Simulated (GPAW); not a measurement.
Crystal: VGe3.

```
Ge V
1.0
     4.76800    0.00000    0.00000
     0.00000    4.76800    0.00000
     0.00000    0.00000    4.76800
Ge V
6 2
Direct
  0.00000 0.50000 0.25000
  0.00000 0.50000 0.75000
  0.50000 0.25000 0.00000
  0.75000 0.00000 0.50000
  0.50000 0.75000 0.00000
  0.25000 0.00000 0.50000
  0.50000 0.50000 0.50000
  0.00000 0.00000 0.00000
```

Program: GPAW 26.7.0. Alike in all runs: spin collinear, ferromagnetic start; cell as given; k mesh 5 × 5 × 5; smearing fermi-dirac 0.05 eV.

Problem. Order these runs on this cell by their pressure, lowest first.
A. level PBEsol+U; potentials or basis PAW data sets generated in the run's folder for this functional, pw; U V d U = 1 eV; cutoff (eV) 600; maxiter 150; band path GXMGRX,MR; band points 100
B. level PBEsol+U; potentials or basis PAW data sets generated in the run's folder for this functional, pw; U V d U = 8 eV; cutoff (eV) 600; maxiter 150; band path GXMGRX,MR; band points 100
C. level LDA; potentials or basis the program's PAW data sets (release 1.2.1) made for this functional, pw; cutoff (eV) 450; maxiter 120; convergence default
D. level PBE; potentials or basis GPAW PAW data sets (gpaw-data 1.2.1), pw; cutoff (eV) 450; maxiter 120; convergence default
E. level PBEsol+U; potentials or basis PAW data sets generated in the run's folder for this functional, pw; U V d U = 2 eV; cutoff (eV) 600; maxiter 150; band path GXMGRX,MR; band points 100

Solution. C (17.7 GPa), A (24.0 GPa), E (25.6 GPa), D (28.7 GPa), B (46.2 GPa).

Caveats: the U is typed as a test and isn't derived for this compound (some runs); the cutoff is short for stress and forces, so pressures can be off by a GPa or more (some runs); the pressure on the cell as given is tens of GPa (some runs); so large a pressure means that the cell lies far from this level's equilibrium, or that cutoff or potentials fall short (some runs).

Not every run made on this cell is shown here.

Wall time of the runs with 8 atoms in the input: LDA single point, 54 s on one thread of Arm Neoverse V2; PBE single point, 56 s on one thread of Arm Neoverse V2; PBEsol+U band structure (3 runs), 4.6 to 5.1 min each on one thread of AMD EPYC 9R45 (Zen 5). This isn't a like-for-like benchmark. The hosts were shared with other jobs.
